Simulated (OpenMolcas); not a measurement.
# Dy³⁺ among point charges: CASSCF levels and susceptibility

Aim: the splitting of the states of Dy³⁺ in the field of 3 point charges, its lowest levels with spin-orbit coupling and its magnetic susceptibility.

Method: state-averaged CASSCF, spin-orbit coupling by RASSI with atomic mean-field integrals. Code: OpenMolcas 26.06.

### 1 The system

```
Species                           : Dy³⁺ (dysprosium, Z = 66, 63 electrons)
Basis                             : ANO-RCC-VTZP [8s7p5d3f2g1h], 104 functions
Scalar Hamiltonian                : DKH2, point nucleus
Inactive shells                   : 1s 2s 2p 3s 3p 3d 4s 4p 4d 5s 5p
Active space                      : 9 electrons in 7 orbitals (4f)
Some configurations of this space : 4f⁹
Orbitals                          : optimised for the highest spin of each parity, averaged over all roots
```

The outer shells:

4f9
```
4f [↑↓][↑↓][↑ ][↑ ][↑ ][↑ ][↑ ]
```

The ion sits among 3 point charges of -0.5 e arranged as a planar triangle (D3h), 3.08 Å from the ion.

The work runs as a chain of OpenMolcas steps in one folder; each step below is one input file. Labels, J, g values, rates, χT and fits are worked out afterwards by a script from the matrices that RASSI stores.

### 2 One- and two-electron integrals

Input file a.inp:

```
&GATEWAY
Coord
1

Dy 0.0 0.0 0.0
Basis=ANO-RCC-VTZP
Group=NoSym
NoMove
AngMom=0.0 0.0 0.0
AMFI
XField
3 Angstrom 0
3.080000 0.000000 0.000000 -0.500000
-1.540000 2.667358 0.000000 -0.500000
-1.540000 -2.667358 0.000000 -0.500000
&SEWARD
```

Run with:

```bash
OMP_NUM_THREADS=1 MOLCAS_MEM=2252 MOLCAS_PROJECT=a pymolcas a.inp > a.log
```

What it wrote:

```text
Basis set label: DY.ANO-RCC...8S7P5D3F2G1H.

      Electronic valence basis set:
      ------------------
      Associated Effective Charge  66.000000 au
      Associated Actual Charge     66.000000 au
      Nuclear Model: Point charge

      Shell  nPrim  nBasis  Cartesian Spherical Contaminant
         s      25       8        X
         p      22       7        X
         d      15       5                 X
         f      11       3                 X
         g       4       2                 X
         h       2       1                 X
                  Relativistic Douglas-Kroll-Hess integrals:
                    - DKH order of Hamiltonian: 2
                    - DKH order of Properties : 0
                  Atomic mean-field integrals
```

### 3 CASSCF: sextets, 21 roots

Input file a.inp:

```
&RASSCF
FileOrb=start.orb
Symmetry=1
Spin=6
nActEl=9 0 0
Inactive=27
Ras2=7
CIRoot=21 21 1
SDav=21
CIMx=300
Iter=120 100
PrWF=0.3
OrbListing=Nothing
MaxOrb=0
>>> COPY $Project.JobIph JOB001
```

start.orb holds the contracted functions of the basis, ordered by shell, or the orbitals of the step before.

What it wrote:

```text
Wave function specifications:
      -----------------------------

      Number of closed shell electrons          54
      Number of electrons in active shells       9
      Max number of holes in RAS1 space          0
      Max nr of electrons in RAS3 space          0
      Number of inactive orbitals               27
      Number of active orbitals                  7
      Number of secondary orbitals              70
      Spin quantum number                      2.5
      State symmetry                             1
Orbital specifications:
      -----------------------

      Symmetry species                           1
                                                 a
      Frozen orbitals                            0
      Inactive orbitals                         27
      Active orbitals                            7
      RAS1 orbitals                              0
      RAS2 orbitals                              7
      RAS3 orbitals                              0
      Secondary orbitals                        70
      Deleted orbitals                           0
      Number of basis functions                104
      Number of CSFs                            21
      Number of root(s) required                21
      Iter CI   SX   CI       RASSCF       Energy    max ROT     max BLB   max BLB  Level Ln srch  Step   QN
          iter iter root      energy       change     param      element    value   shift minimum  type update
 Nr of preliminary CI iterations:   1
      Total energies have been shifted. Add               -12000.00 au
        1   1   11    0  -145.67181226    0.00E+00  -7.74E-02   26  39 1  2.77E-01*  0.00   0.00    SX    NO
        2   1   12    0  -145.71968225   -4.79E-02*  7.14E-02   31  65 1 -2.54E-01*  0.16   0.00    SX    NO
        3   1   11    0  -145.72137224   -1.69E-03*  6.93E-02   31  65 1  2.63E-01*  0.00   0.00    SX    NO
        4   1   12    0  -145.72111693    2.55E-04*  6.98E-02   31  65 1 -2.51E-01*  0.16   0.00    SX    NO
        5   1   11    0  -145.72184285   -7.26E-04*  4.98E-02   31  65 1  2.63E-01*  0.00   0.50    SX   YES
        6   1   12    0  -145.80032658   -7.85E-02*  1.61E-02   31  65 1 -1.11E-01*  0.01   0.69    QN   YES
        7   1    9    0  -145.81916046   -1.88E-02* -1.78E-03   31  72 1  5.21E-03*  0.00   0.99    QN   YES
        8   1    8    0  -145.81926296   -1.02E-04* -2.00E-04   27  43 1  1.08E-03*  0.00   0.96    QN   YES
        9   1    7    0  -145.81926522   -2.26E-06* -2.14E-05   24  36 1  1.31E-04*  0.00   1.07    QN   YES
       10   1    5    0  -145.81926524   -1.99E-08* -6.59E-06   15  37 1  1.37E-05   0.00   1.02    QN   YES
       11   1    5    0  -145.81926524   -1.38E-10   1.84E-06   34  35 1 -2.07E-06   0.00   0.88    QN   YES
      Convergence after 11 iterations
       12   1    5    0  -145.81926524    1.27E-11   1.84E-06   16  44 1 -2.30E-07   0.00   0.88    QN   YES
      Natural orbitals and occupation numbers for root  1
      sym 1:   1.021023   1.369622   1.609355   1.000000   1.609355   1.369622   1.021023
      Natural orbitals and occupation numbers for root  2
      sym 1:   1.000000   1.601080   1.601080   1.022908   1.376012   1.376012   1.022908
      Natural orbitals and occupation numbers for root  3
      sym 1:   1.022462   1.377162   1.377162   1.022462   1.600376   1.600376   1.000000
::    RASSCF root number  1 Total energy: -12145.85398442
::    RASSCF root number  2 Total energy: -12145.85392744
::    RASSCF root number  3 Total energy: -12145.85392744
::    RASSCF root number  4 Total energy: -12145.85375710
::    RASSCF root number  5 Total energy: -12145.85375710
::    RASSCF root number  6 Total energy: -12145.85348255
::    RASSCF root number  7 Total energy: -12145.85347296
::    RASSCF root number  8 Total energy: -12145.85310522
::    RASSCF root number  9 Total energy: -12145.85310522
::    RASSCF root number 10 Total energy: -12145.85267718
::    RASSCF root number 11 Total energy: -12145.85267718
::    RASSCF root number 12 Total energy: -12145.81949496
::    RASSCF root number 13 Total energy: -12145.81948979
::    RASSCF root number 14 Total energy: -12145.81924454
::    RASSCF root number 15 Total energy: -12145.81924454
::    RASSCF root number 16 Total energy: -12145.81912926
::    RASSCF root number 17 Total energy: -12145.81912926
::    RASSCF root number 18 Total energy: -12145.81909434
::    RASSCF root number 19 Total energy: -12145.69446058
::    RASSCF root number 20 Total energy: -12145.69446058
::    RASSCF root number 21 Total energy: -12145.69294845
```

### 4 CASSCF: quartets, 162 roots

Input file a.inp:

```
&RASSCF
FileOrb=start.orb
Symmetry=1
Spin=4
nActEl=9 0 0
Inactive=27
Ras2=7
CIRoot=162 162 1
SDav=224
CIMx=300
Iter=120 100
PrWF=0.3
OrbListing=Nothing
MaxOrb=0
CIOnly
>>> COPY $Project.JobIph JOB002
```

What it wrote:

```text
Wave function specifications:
      -----------------------------

      Number of closed shell electrons          54
      Number of electrons in active shells       9
      Max number of holes in RAS1 space          0
      Max nr of electrons in RAS3 space          0
      Number of inactive orbitals               27
      Number of active orbitals                  7
      Number of secondary orbitals              70
      Spin quantum number                      1.5
      State symmetry                             1
Orbital specifications:
      -----------------------

      Symmetry species                           1
                                                 a
      Frozen orbitals                            0
      Inactive orbitals                         27
      Active orbitals                            7
      RAS1 orbitals                              0
      RAS2 orbitals                              7
      RAS3 orbitals                              0
      Secondary orbitals                        70
      Deleted orbitals                           0
      Number of basis functions                104
      Number of CSFs                           224
      Number of root(s) required               162
      Iter CI   SX   CI       RASSCF       Energy    max ROT     max BLB   max BLB  Level Ln srch  Step   QN
          iter iter root      energy       change     param      element    value   shift minimum  type update
 Nr of preliminary CI iterations:   1
        1   1    0    0-12145.68056189    0.00E+00   0.00E+00   31  65 1 -1.26E-02*  0.00   0.00    SX    NO
      Natural orbitals and occupation numbers for root  1
      sym 1:   1.117917   1.426815   1.333346   1.239558   1.333346   1.426815   1.122204
      Natural orbitals and occupation numbers for root  2
      sym 1:   1.082881   1.396548   1.393452   1.247838   1.373275   1.415874   1.090132
      Natural orbitals and occupation numbers for root  3
      sym 1:   1.088047   1.395927   1.373745   1.247912   1.416422   1.393046   1.084900
::    RASSCF root number  1 Total energy: -12145.73999007
::    RASSCF root number  2 Total energy: -12145.73996929
::    RASSCF root number  3 Total energy: -12145.73996929
::    RASSCF root number  4 Total energy: -12145.73990761
::    RASSCF root number  5 Total energy: -12145.73990761
::    RASSCF root number  6 Total energy: -12145.73980775
::    RASSCF root number  7 Total energy: -12145.73980685
::    RASSCF root number  8 Total energy: -12145.73967286
::    RASSCF root number  9 Total energy: -12145.73967286
::    RASSCF root number 10 Total energy: -12145.73951124
::    RASSCF root number 11 Total energy: -12145.73951124
::    RASSCF root number 12 Total energy: -12145.73933266
::    RASSCF root number 13 Total energy: -12145.73933265
::    RASSCF root number 14 Total energy: -12145.73841530
::    RASSCF root number 15 Total energy: -12145.73841279
::    RASSCF root number 16 Total energy: -12145.73840925
::    RASSCF root number 17 Total energy: -12145.73840350
::    RASSCF root number 18 Total energy: -12145.73840350
::    RASSCF root number 19 Total energy: -12145.73839013
::    RASSCF root number 20 Total energy: -12145.73839013
::    RASSCF root number 21 Total energy: -12145.73831568
::    RASSCF root number 22 Total energy: -12145.73831567
::    RASSCF root number 23 Total energy: -12145.73816187
::    RASSCF root number 24 Total energy: -12145.73816187
::    RASSCF root number 25 Total energy: -12145.73803023
::    RASSCF root number 26 Total energy: -12145.73803023
::    RASSCF root number 27 Total energy: -12145.73792151
::    RASSCF root number 28 Total energy: -12145.73792146
::    RASSCF root number 29 Total energy: -12145.73783468
::    RASSCF root number 30 Total energy: -12145.73783468
```

CIOnly: the orbitals of an earlier block are kept, and only the CI is solved.

### 5 CASSCF: doublets, 162 roots

Input file a.inp:

```
&RASSCF
FileOrb=start.orb
Symmetry=1
Spin=2
nActEl=9 0 0
Inactive=27
Ras2=7
CIRoot=162 162 1
SDav=490
CIMx=300
Iter=120 100
PrWF=0.3
OrbListing=Nothing
MaxOrb=0
CIOnly
>>> COPY $Project.JobIph JOB003
```

What it wrote:

```text
Wave function specifications:
      -----------------------------

      Number of closed shell electrons          54
      Number of electrons in active shells       9
      Max number of holes in RAS1 space          0
      Max nr of electrons in RAS3 space          0
      Number of inactive orbitals               27
      Number of active orbitals                  7
      Number of secondary orbitals              70
      Spin quantum number                      0.5
      State symmetry                             1
Orbital specifications:
      -----------------------

      Symmetry species                           1
                                                 a
      Frozen orbitals                            0
      Inactive orbitals                         27
      Active orbitals                            7
      RAS1 orbitals                              0
      RAS2 orbitals                              7
      RAS3 orbitals                              0
      Secondary orbitals                        70
      Deleted orbitals                           0
      Number of basis functions                104
      Number of CSFs                           490
      Number of root(s) required               162
      Iter CI   SX   CI       RASSCF       Energy    max ROT     max BLB   max BLB  Level Ln srch  Step   QN
          iter iter root      energy       change     param      element    value   shift minimum  type update
 Nr of preliminary CI iterations:   1
        1   1    0    0-12145.64582174    0.00E+00   0.00E+00   31  65 1 -1.62E-02*  0.00   0.00    SX    NO
      Natural orbitals and occupation numbers for root  1
      sym 1:   1.186303   1.493278   1.101828   1.406324   1.101828   1.493278   1.217163
      Natural orbitals and occupation numbers for root  2
      sym 1:   1.095240   1.031589   1.561375   1.257050   1.447618   1.321319   1.285809
      Natural orbitals and occupation numbers for root  3
      sym 1:   1.022984   1.460247   1.329221   1.553060   1.252735   1.272176   1.109577
::    RASSCF root number  1 Total energy: -12145.68274000
::    RASSCF root number  2 Total energy: -12145.68273609
::    RASSCF root number  3 Total energy: -12145.68273609
::    RASSCF root number  4 Total energy: -12145.68272496
::    RASSCF root number  5 Total energy: -12145.68272496
::    RASSCF root number  6 Total energy: -12145.68271099
::    RASSCF root number  7 Total energy: -12145.68270426
::    RASSCF root number  8 Total energy: -12145.68268691
::    RASSCF root number  9 Total energy: -12145.68268691
::    RASSCF root number 10 Total energy: -12145.68266607
::    RASSCF root number 11 Total energy: -12145.68266607
::    RASSCF root number 12 Total energy: -12145.68264730
::    RASSCF root number 13 Total energy: -12145.68264719
::    RASSCF root number 14 Total energy: -12145.68263219
::    RASSCF root number 15 Total energy: -12145.68263219
::    RASSCF root number 16 Total energy: -12145.68262048
::    RASSCF root number 17 Total energy: -12145.68262048
::    RASSCF root number 18 Total energy: -12145.67512312
::    RASSCF root number 19 Total energy: -12145.67511388
::    RASSCF root number 20 Total energy: -12145.67511388
::    RASSCF root number 21 Total energy: -12145.67508705
::    RASSCF root number 22 Total energy: -12145.67508705
::    RASSCF root number 23 Total energy: -12145.67504670
::    RASSCF root number 24 Total energy: -12145.67504349
::    RASSCF root number 25 Total energy: -12145.67499192
::    RASSCF root number 26 Total energy: -12145.67499192
::    RASSCF root number 27 Total energy: -12145.67493227
::    RASSCF root number 28 Total energy: -12145.67493227
::    RASSCF root number 29 Total energy: -12145.67487098
::    RASSCF root number 30 Total energy: -12145.67487098
```

CIOnly: the orbitals of an earlier block are kept, and only the CI is solved.

(Part 1 of 2 ends here.)

The OpenMolcas run behind this needed 99 s (wall time) on one thread (processor not recorded).
